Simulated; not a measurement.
**ClH2NbO3: a spread of methods and bases**

How do the results and run time of ClH2NbO3 respond when the settings are drawn wide?

Computed with an electronic-structure code, Gaussian basis. Level: the settings change from run to run.

### 1 The geometry

The geometry comes from an earlier relaxation with PBE0-D4 in a triple-zeta def2 set; it is a stationary point, not always the lowest conformer. Nb takes a core potential in def2 sets; no spin-orbit term is included.

SMILES `[O]=[Nb]([OH])([OH])[Cl]`, 7 atoms, charge 0, spin multiplicity 1.

Atoms are counted from 1 here; the program's logs count them from 0.

Bond lengths: O1–Nb2 1.689 Å, Nb2–O3 1.886 Å, Nb2–O4 1.886 Å, Nb2–Cl5 2.309 Å, O3–H6 0.959 Å, O4–H7 0.959 Å. Angles: O1–Nb2–O3 108.5°, O1–Nb2–O4 108.5°, O1–Nb2–Cl5 108.7°, O3–Nb2–O4 109.7°, O3–Nb2–Cl5 110.7°, O4–Nb2–Cl5 110.7°, Nb2–O3–H6 129.8°, Nb2–O4–H7 129.8°.

### 2 RPBE/cc-pVTZ-DK

Set apart from the defaults: a point charge of 1.00 e beside it, high accuracy, the search for lower states set to off.

Contents of in.yaml:

```yaml
crystal:
  periodic: [false, false, false]
  atoms:
    - {symbol: O, position_ang: [-1.235208, -1.269978, 0.156303]}
    - {symbol: Nb, position_ang: [-0.270817, 0.114870, 0.079047]}
    - {symbol: O, position_ang: [1.156101, -0.082714, 1.296240]}
    - {symbol: O, position_ang: [0.405536, 0.274365, -1.674168]}
    - {symbol: Cl, position_ang: [-1.564671, 1.947134, 0.626341]}
    - {symbol: H, position_ang: [1.336989, -0.788316, 1.919781]}
    - {symbol: H, position_ang: [0.233469, -0.263260, -2.449244]}
basis:
  gaussian: {orbitals: cc-pVTZ-DK, point_charges: [{charge: 1.00, position_ang: [4.036, -0.354, 0.132]}]}
hamiltonian: {xc: {name: RPBE}}
accuracy: high
scf: {lower_state_search: off}
output: {forces: true}
```

Run with:

```sh
dft run in.yaml --threads 4 --pin off --events-out ev --progress --plain --max-ram 10444MiB
```

The log of the run (excerpt; [...] marks lines left out):

```text
Functional definition: RPBE
  name "RPBE"
  cite "Hammer, Hansen & Nørskov, Phys. Rev. B 59, 7413 (1999) doi:10.1103/PhysRevB.59.7413"
  cite "Perdew, Burke & Ernzerhof, Phys. Rev. Lett. 77, 3865 (1996) doi:10.1103/PhysRevLett.77.3865"
[...]
3894 factors; integrals over basis functions are off by at most 5.5e-9 eV
[...]
mean field -122678.47870414 eV, -4508.3509379177 hartree, gradient 6.2e-8 eV, S^2 0.000000; 0 other end points of the search recorded, 0 dependent functions left out
[...]
reference -122678.47871106 eV, -4508.3509381720 hartree; 42, 42 occupied and 187, 187 virtual orbitals, 3894 factors
Total energy: -122678.47871106 eV, -4508.3509381720 hartree
Relativity: scalar
Atom 0 at    -1.235208    -1.269978     0.156303 Å, force    -0.443130    -0.806195     0.055216 eV/Å
Atom 1 at    -0.270817     0.114870     0.079047 Å, force    -1.570185     0.836342    -0.310425 eV/Å
Atom 2 at     1.156101    -0.082714     1.296240 Å, force     2.075228     0.058176     0.460951 eV/Å
Atom 3 at     0.405536     0.274365    -1.674168 Å, force     0.785251     0.314232    -0.318833 eV/Å
Atom 4 at    -1.564671     1.947134     0.626341 Å, force    -0.046410     0.128896     0.043124 eV/Å
Atom 5 at     1.336989    -0.788316     1.919781 Å, force    -0.284356    -0.376511     0.501800 eV/Å
Atom 6 at     0.233469    -0.263260    -2.449244 Å, force    -0.219998    -0.286447    -0.480387 eV/Å
Dipole moment:    -0.063350    -0.206807    -0.150938 e Å
Checks for a lower state left out: stability, starts, cluster_reference, orbital_swaps, neighbouring_geometries, increment
```

Run time: 18 s. Hardware: 4 threads of AMD EPYC 7B13, shared host; peak memory 1.1 GiB.

Largest force 2.127 eV/Å, dipole 1.27 D.

### 3 wB97/def2-SVP

in.yaml, as its differences from that of step 2:

```diff
@@ -11,6 +11,4 @@
 basis:
-  gaussian: {orbitals: cc-pVTZ-DK, point_charges: [{charge: 1.00, position_ang: [4.036, -0.354, 0.132]}]}
-hamiltonian: {xc: {name: RPBE}}
-accuracy: high
-scf: {lower_state_search: off}
+  gaussian: {orbitals: def2-SVP}
+hamiltonian: {xc: {name: wB97}}
 output: {forces: true}
```

Launched as before.

The log of the run (excerpt; [...] marks lines left out):

```text
Functional definition: wB97
  name "wB97"
  cite "Chai & Head-Gordon, J. Chem. Phys. 128, 084106 (2008) doi:10.1063/1.2834918"
  cite "Becke, J. Chem. Phys. 107, 8554 (1997) doi:10.1063/1.475007"
[...]
  # The coefficients of nought are those of the uniform gas.
[...]
      + integral(e_c_pw_opposite_spin*poly(b97_u_opposite, 1, cos1, cos2, cos3, cos4))
1017 factors; their error is unknown
289 factors; integrals over basis functions are off by at most 1.9e-5 eV
[...]
mean field -20243.07504703 eV, -743.9192867292 hartree, gradient 4.2e-5 eV, S^2 0.000000; 0 other end points of the search recorded, 0 dependent functions left out
[...]
reference -20243.07502694 eV, -743.9192859911 hartree; 28, 28 occupied and 73, 73 virtual orbitals, 1017 factors
Total energy: -20243.07502694 eV, -743.9192859911 hartree
Atom 0 at    -1.235208    -1.269978     0.156303 Å, force     0.391114     0.510795    -0.037451 eV/Å
Atom 1 at    -0.270817     0.114870     0.079047 Å, force    -0.279112    -0.541577     0.005578 eV/Å
Atom 2 at     1.156101    -0.082714     1.296240 Å, force    -0.140907     0.112624    -0.188134 eV/Å
Atom 3 at     0.405536     0.274365    -1.674168 Å, force    -0.029516     0.059785     0.251958 eV/Å
Atom 4 at    -1.564671     1.947134     0.626341 Å, force    -0.079218     0.132281     0.035847 eV/Å
Atom 5 at     1.336989    -0.788316     1.919781 Å, force     0.132258    -0.167093     0.216978 eV/Å
Atom 6 at     0.233469    -0.263260    -2.449244 Å, force     0.005381    -0.106814    -0.284775 eV/Å
Dipole moment:     0.404883    -0.350606    -0.144479 e Å
```

Wall time 2.6 s (4 threads of AMD EPYC 7B13, shared host); peak memory 0.25 GiB.

Largest force 0.644 eV/Å, dipole 2.66 D.

### 4 SVWN5/def2-SVPD

Options: density fitting with def2-universal-jkfit.

in.yaml, as its differences from that of step 3:

```diff
@@ -11,4 +11,4 @@
 basis:
-  gaussian: {orbitals: def2-SVP}
-hamiltonian: {xc: {name: wB97}}
+  gaussian: {orbitals: def2-SVPD, fitting: {mean_field: def2-universal-jkfit}}
+hamiltonian: {xc: {name: SVWN5}}
 output: {forces: true}
```

Same command.

The log of the run (excerpt; [...] marks lines left out):

```text
Functional definition: SVWN5
  name "SVWN5"
  cite "Dirac, Proc. Camb. Phil. Soc. 26, 376 (1930) doi:10.1017/S0305004100016108"
  cite "Slater, Phys. Rev. 81, 385 (1951) doi:10.1103/PhysRev.81.385"
  cite "Vosko, Wilk & Nusair, Can. J. Phys. 58, 1200 (1980) doi:10.1139/p80-159"
[...]
650 factors; integrals over basis functions are off by at most 1.7e-1 eV
[...]
mean field -20159.24392716 eV, -740.8385498967 hartree, gradient 3.5e-5 eV, S^2 0.000000; 0 other end points of the search recorded, 0 dependent functions left out
[...]
reference -20159.24397816 eV, -740.8385517711 hartree; 28, 28 occupied and 118, 118 virtual orbitals, 650 factors
Total energy: -20159.24397816 eV, -740.8385517711 hartree
Atom 0 at    -1.235208    -1.269978     0.156303 Å, force    -0.418244    -0.631695     0.029770 eV/Å
Atom 1 at    -0.270817     0.114870     0.079047 Å, force     0.425473     0.824794    -0.008248 eV/Å
Atom 2 at     1.156101    -0.082714     1.296240 Å, force    -0.213050     0.500230    -0.523501 eV/Å
Atom 3 at     0.405536     0.274365    -1.674168 Å, force     0.085657     0.358260     0.658836 eV/Å
Atom 4 at    -1.564671     1.947134     0.626341 Å, force     0.030482    -0.075979    -0.016912 eV/Å
Atom 5 at     1.336989    -0.788316     1.919781 Å, force     0.197688    -0.560493     0.535218 eV/Å
Atom 6 at     0.233469    -0.263260    -2.449244 Å, force    -0.108007    -0.415116    -0.675161 eV/Å
Dipole moment:     0.382374    -0.282268    -0.130567 e Å
```

It took 0.85 s on 4 threads of AMD EPYC 7B13, shared host.

Largest force 0.928 eV/Å, dipole 2.37 D.

### 5 SPW92/def2-TZVPP

Options: charge +1, multiplicity 2, restricted open-shell orbitals, a grid of angular degree 11, a point charge of 0.50 e beside it, high accuracy, the search for lower states set to light.

in.yaml, as its differences from that of step 4:

```diff
@@ -11,4 +11,8 @@
 basis:
-  gaussian: {orbitals: def2-SVPD, fitting: {mean_field: def2-universal-jkfit}}
-hamiltonian: {xc: {name: SVWN5}}
+  gaussian: {orbitals: def2-TZVPP, final_grid: {core_spheres: 5, valence_spheres: 4, degree: 11}, point_charges: [{charge: 0.50, position_ang: [3.927, -0.013, 0.938]}]}
+total_charge: 1
+magnetization: {spin_polarized: false, initial_magnetization: 1}
+hamiltonian: {xc: {name: SPW92}}
+accuracy: high
+scf: {lower_state_search: light}
 output: {forces: true}
```

Launched as before.

The log of the run (excerpt; [...] marks lines left out):

```text
Functional definition: SPW92
  name "SPW92"
  cite "Dirac, Proc. Camb. Phil. Soc. 26, 376 (1930) doi:10.1017/S0305004100016108"
  cite "Slater, Phys. Rev. 81, 385 (1951) doi:10.1103/PhysRev.81.385"
  cite "Perdew & Wang, Phys. Rev. B 45, 13244 (1992) doi:10.1103/PhysRevB.45.13244"
[...]
3712 factors; integrals over basis functions are off by at most 3.1e-8 eV
[...]
mean field -20157.84466330 eV, -740.7871278984 hartree, gradient 2.7e-8 eV, S^2 0.750000; 20 other end points of the search recorded, 0 dependent functions left out
[...]
reference -20157.84466863 eV, -740.7871280944 hartree; 28, 27 occupied and 191, 192 virtual orbitals, 3712 factors
Total energy: -20157.84466863 eV, -740.7871280944 hartree
Atom 0 at    -1.235208    -1.269978     0.156303 Å, force    -0.423888    -0.433836     0.038060 eV/Å
Atom 1 at    -0.270817     0.114870     0.079047 Å, force     0.554429     0.233966    -0.238013 eV/Å
Atom 2 at     1.156101    -0.082714     1.296240 Å, force    -0.041868     0.715150    -1.133612 eV/Å
Atom 3 at     0.405536     0.274365    -1.674168 Å, force     0.173729     0.500832     1.585067 eV/Å
Atom 4 at    -1.564671     1.947134     0.626341 Å, force    -0.239867     0.236163     0.023663 eV/Å
Atom 5 at     1.336989    -0.788316     1.919781 Å, force     0.009269    -0.767201     0.857331 eV/Å
Atom 6 at     0.233469    -0.263260    -2.449244 Å, force    -0.217010    -0.549945    -1.135405 eV/Å
Dipole moment:    -0.131928     0.000087    -0.123149 e Å
```

Run time: 21 s. Hardware: 4 threads of AMD EPYC 7B13, shared host; peak memory 1.2 GiB.

Largest force 1.671 eV/Å.

### 6 PBE-QIDH/def2-SVP

This run has atoms shaken by 0.08 Å, high accuracy.

Contents of in.yaml:

```yaml
crystal:
  periodic: [false, false, false]
  atoms:
    - {symbol: O, position_ang: [-1.374747, -1.179908, 0.112846]}
    - {symbol: Nb, position_ang: [-0.340795, -0.147280, 0.091344]}
    - {symbol: O, position_ang: [1.218985, -0.126626, 1.333066]}
    - {symbol: O, position_ang: [0.457543, 0.346854, -1.501214]}
    - {symbol: Cl, position_ang: [-1.514345, 1.951535, 0.663380]}
    - {symbol: H, position_ang: [1.317336, -0.740705, 1.836096]}
    - {symbol: H, position_ang: [0.211427, -0.351050, -2.509166]}
basis:
  gaussian: {orbitals: def2-SVP}
hamiltonian: {xc: {name: PBE-QIDH}}
accuracy: high
```

Launched as before.

The log of the run (excerpt; [...] marks lines left out):

```text
Functional definition: PBE-QIDH
  name "PBE-QIDH"
  cite "Brémond, Sancho-García, Pérez-Jiménez & Adamo, J. Chem. Phys. 141, 031101 (2014) doi:10.1063/1.4890314"
  cite "Perdew, Burke & Ernzerhof, Phys. Rev. Lett. 77, 3865 (1996) doi:10.1103/PhysRevLett.77.3865"
[...]
2203 factors; integrals over basis functions are off by at most 3.4e-9 eV
[...]
mean field -20209.49389952 eV, -742.6852023202 hartree, gradient 6.3e-8 eV, S^2 0.000000; 0 other end points of the search recorded, 0 dependent functions left out
8 core orbitals not correlated: weight in the atoms' cores, before any rotation towards them, 1.000 or more for the frozen orbitals, at most 0.000 for the correlated occupied ones
reference -20209.49390141 eV, -742.6852023898 hartree; 20, 20 occupied and 73, 73 virtual orbitals, 2203 factors
second order -31.93871492 eV of doubles, -0.00000000 eV of singles
Total energy: -20220.14013972 eV, -743.0764444314 hartree
```

Run time: 4.1 s. Hardware: 4 threads of AMD EPYC 7B13, shared host; peak memory 0.45 GiB.

### 7 r2SCAN50/def2-TZVPP

Contents of in.yaml:

```yaml
crystal:
  periodic: [false, false, false]
  atoms:
    - {symbol: O, position_ang: [-1.235208, -1.269978, 0.156303]}
    - {symbol: Nb, position_ang: [-0.270817, 0.114870, 0.079047]}
    - {symbol: O, position_ang: [1.156101, -0.082714, 1.296240]}
    - {symbol: O, position_ang: [0.405536, 0.274365, -1.674168]}
    - {symbol: Cl, position_ang: [-1.564671, 1.947134, 0.626341]}
    - {symbol: H, position_ang: [1.336989, -0.788316, 1.919781]}
    - {symbol: H, position_ang: [0.233469, -0.263260, -2.449244]}
basis:
  gaussian: {orbitals: def2-TZVPP}
hamiltonian: {xc: {name: r2SCAN50}}
```

The command is unchanged.

The log of the run (excerpt; [...] marks lines left out):

```text
Functional definition: r2SCAN50
  name "r2SCAN50"
  cite "Bursch, Neugebauer, Ehlert & Grimme, J. Chem. Phys. 156, 134105 (2022) doi:10.1063/5.0086040"
  cite "Furness, Kaplan, Ning, Perdew & Sun, J. Phys. Chem. Lett. 11, 8208 (2020) doi:10.1021/acs.jpclett.0c02405"
  cite "Furness, Kaplan, Ning, Perdew & Sun, J. Phys. Chem. Lett. 11, 9248 (2020) doi:10.1021/acs.jpclett.0c03077"
  parent r2scan
[...]
1405 factors; their error is unknown
[...]
mean field -20249.01433182 eV, -744.1375514194 hartree, gradient 3.2e-5 eV, S^2 0.000000; 0 other end points of the search recorded, 0 dependent functions left out
reference -20249.01434353 eV, -744.1375518499 hartree; 28, 28 occupied and 191, 191 virtual orbitals, 1405 factors
Total energy: -20249.01434353 eV, -744.1375518499 hartree
```

Wall time 3.6 s (4 threads of AMD EPYC 7B13, shared host); peak memory 0.48 GiB.

### 8 revPBE0/def2-TZVPD

Set apart from the defaults: atoms shaken by 0.08 Å, D4 dispersion.

Contents of in.yaml:

```yaml
crystal:
  periodic: [false, false, false]
  atoms:
    - {symbol: O, position_ang: [-1.515983, -1.474726, 0.177604]}
    - {symbol: Nb, position_ang: [-0.255054, 0.246536, 0.162041]}
    - {symbol: O, position_ang: [1.308088, 0.025897, 1.315666]}
    - {symbol: O, position_ang: [0.391126, 0.304420, -1.555065]}
    - {symbol: Cl, position_ang: [-1.505349, 1.892258, 0.688881]}
    - {symbol: H, position_ang: [1.452943, -0.731559, 1.810375]}
    - {symbol: H, position_ang: [0.191228, -0.282149, -2.408793]}
basis:
  gaussian: {orbitals: def2-TZVPD}
hamiltonian: {xc: {name: revPBE0}, dispersion: d4}
output: {forces: true}
```

Launched as before.

The log of the run (excerpt; [...] marks lines left out):

```text
Functional definition: revPBE0
  name "revPBE0"
  cite "Zhang & Yang, Phys. Rev. Lett. 80, 890 (1998) doi:10.1103/PhysRevLett.80.890"
  cite "Adamo & Barone, J. Chem. Phys. 110, 6158 (1999) doi:10.1063/1.478522"
  cite "Perdew, Burke & Ernzerhof, Phys. Rev. Lett. 77, 3865 (1996) doi:10.1103/PhysRevLett.77.3865"
[...]
1333 factors; their error is unknown
[...]
mean field -20248.49474519 eV, -744.1184569632 hartree, gradient 6.6e-5 eV, S^2 0.000000; 0 other end points of the search recorded, 0 dependent functions left out
[...]
reference -20248.49481145 eV, -744.1184593982 hartree; 28, 28 occupied and 196, 196 virtual orbitals, 1333 factors
Total energy: -20248.87748920 eV, -744.1325225461 hartree
Atom 0 at    -1.515983    -1.474726     0.177604 Å, force     4.947379     6.642888     0.111741 eV/Å
Atom 1 at    -0.255054     0.246536     0.162041 Å, force    -1.941512   -10.128128     0.559455 eV/Å
Atom 2 at     1.308088     0.025897     1.315666 Å, force    -1.912705     2.569731    -2.376846 eV/Å
Atom 3 at     0.391126     0.304420    -1.555065 Å, force    -0.395774    -1.514676    -3.607628 eV/Å
Atom 4 at    -1.505349     1.892258     0.688881 Å, force    -1.772933     2.751745     0.758732 eV/Å
Atom 5 at     1.452943    -0.731559     1.810375 Å, force     0.475749    -2.294260     1.554753 eV/Å
Atom 6 at     0.191228    -0.282149    -2.408793 Å, force     0.599795     1.972700     2.999793 eV/Å
Dipole moment:     0.490423     0.388602    -0.244515 e Å
```

Run time: 3.8 s. Hardware: 4 threads of AMD EPYC 7B13, shared host; peak memory 0.65 GiB.

Largest force 10.328 eV/Å, dipole 3.23 D.

### 9 B3LYP/def2-TZVPP

Set apart from the defaults: atoms shaken by 0.15 Å, D3(BJ) with three-body dispersion, relativity set to scalar.

Contents of in.yaml:

```yaml
crystal:
  periodic: [false, false, false]
  atoms:
    - {symbol: O, position_ang: [-1.047979, -1.221559, 0.071389]}
    - {symbol: Nb, position_ang: [-0.168915, 0.037527, -0.032163]}
    - {symbol: O, position_ang: [1.363812, -0.057123, 1.389023]}
    - {symbol: O, position_ang: [0.531547, 0.161713, -1.787155]}
    - {symbol: Cl, position_ang: [-1.467389, 2.048489, 0.553405]}
    - {symbol: H, position_ang: [1.496206, -0.674225, 1.955392]}
    - {symbol: H, position_ang: [0.338482, -0.125456, -2.300081]}
basis:
  gaussian: {orbitals: def2-TZVPP}
hamiltonian: {xc: {name: B3LYP}, dispersion: d3bjatm, pseudopotentials: {relativity: scalar}}
output: {forces: true}
```

Launched as before.

The log of the run (excerpt; [...] marks lines left out):

```text
Functional definition: B3LYP
  name "B3LYP"
  cite "Stephens, Devlin, Chabalowski & Frisch, J. Phys. Chem. 98, 11623 (1994) doi:10.1021/j100096a001"
  cite "Becke, Phys. Rev. A 38, 3098 (1988) doi:10.1103/PhysRevA.38.3098"
  cite "Lee, Yang & Parr, Phys. Rev. B 37, 785 (1988) doi:10.1103/PhysRevB.37.785"
  cite "Vosko, Wilk & Nusair, Can. J. Phys. 58, 1200 (1980) doi:10.1139/p80-159"
[...]
1246 factors; their error is unknown
[...]
mean field -20286.86505287 eV, -745.5285397619 hartree, gradient 1.2e-5 eV, S^2 0.000000; 0 other end points of the search recorded, 0 dependent functions left out
[...]
reference -20286.86536021 eV, -745.5285510565 hartree; 28, 28 occupied and 191, 191 virtual orbitals, 1246 factors
Total energy: -20287.16788852 eV, -745.5396687670 hartree
Relativity: scalar
Atom 0 at    -1.047979    -1.221559     0.071389 Å, force    -6.573784    -9.225409     0.591247 eV/Å
Atom 1 at    -0.168915     0.037527    -0.032163 Å, force     8.250506    10.771324     2.514078 eV/Å
Atom 2 at     1.363812    -0.057123     1.389023 Å, force    -3.479659     6.451017    -7.989502 eV/Å
Atom 3 at     0.531547     0.161713    -1.787155 Å, force    21.006149    31.844011    57.112271 eV/Å
Atom 4 at    -1.467389     2.048489     0.553405 Å, force     0.650140    -1.347103    -0.457270 eV/Å
Atom 5 at     1.496206    -0.674225     1.955392 Å, force     1.262871    -6.439611     5.808031 eV/Å
Atom 6 at     0.338482    -0.125456    -2.300081 Å, force   -21.116223   -32.054229   -57.578855 eV/Å
Dipole moment:     0.088724    -0.527159    -0.244585 e Å
```

Wall time 3.5 s (4 threads of AMD EPYC 7B13, shared host); peak memory 0.59 GiB.

Largest force 69.200 eV/Å, dipole 2.82 D.

### 10 The runs in one table

| level | charge | multiplicity | geometry | functions | energy (eV) | time |
| --- | --- | --- | --- | --- | --- | --- |
| RPBE/cc-pVTZ-DK | 0 | 1 | relaxed, point charge | 229 | -122678.479 | 18 s |
| wB97/def2-SVP | 0 | 1 | relaxed | 101 | -20243.075 | 2.6 s |
| SVWN5/def2-SVPD | 0 | 1 | relaxed | 146 | -20159.244 | 0.85 s |
| SPW92/def2-TZVPP | 1 | 2 | relaxed, point charge | 219 | -20157.845 | 21 s |
| PBE-QIDH/def2-SVP | 0 | 1 | shaken | 101 | -20220.140 | 4.1 s |
| r2SCAN50/def2-TZVPP | 0 | 1 | relaxed | 219 | -20249.014 | 3.6 s |
| revPBE0/def2-TZVPD | 0 | 1 | shaken | 224 | -20248.877 | 3.8 s |
| B3LYP/def2-TZVPP | 0 | 1 | shaken | 219 | -20287.168 | 3.5 s |

### 11 Summary of results

| quantity | value |
| --- | --- |
| runs | 8 |
| quickest | SVWN5/def2-SVPD, 0.85 s |
| slowest | SPW92/def2-TZVPP, 21 s |
| spread of total energies, same state and geometry | 89.8 eV |
| dipole, same state and geometry | 2.37 to 2.66 D |

**Reading.** Run time spans a factor of 25, from SVWN5/def2-SVPD to SPW92/def2-TZVPP. The jobs differ in tasks and options as well as level. At the PBE0-D4/def2-TZVP geometry and in the same state, the sound runs without point charges leave forces up to 0.93 eV/Å (SVWN5/def2-SVPD), against 69.2 eV/Å where the atoms were moved.
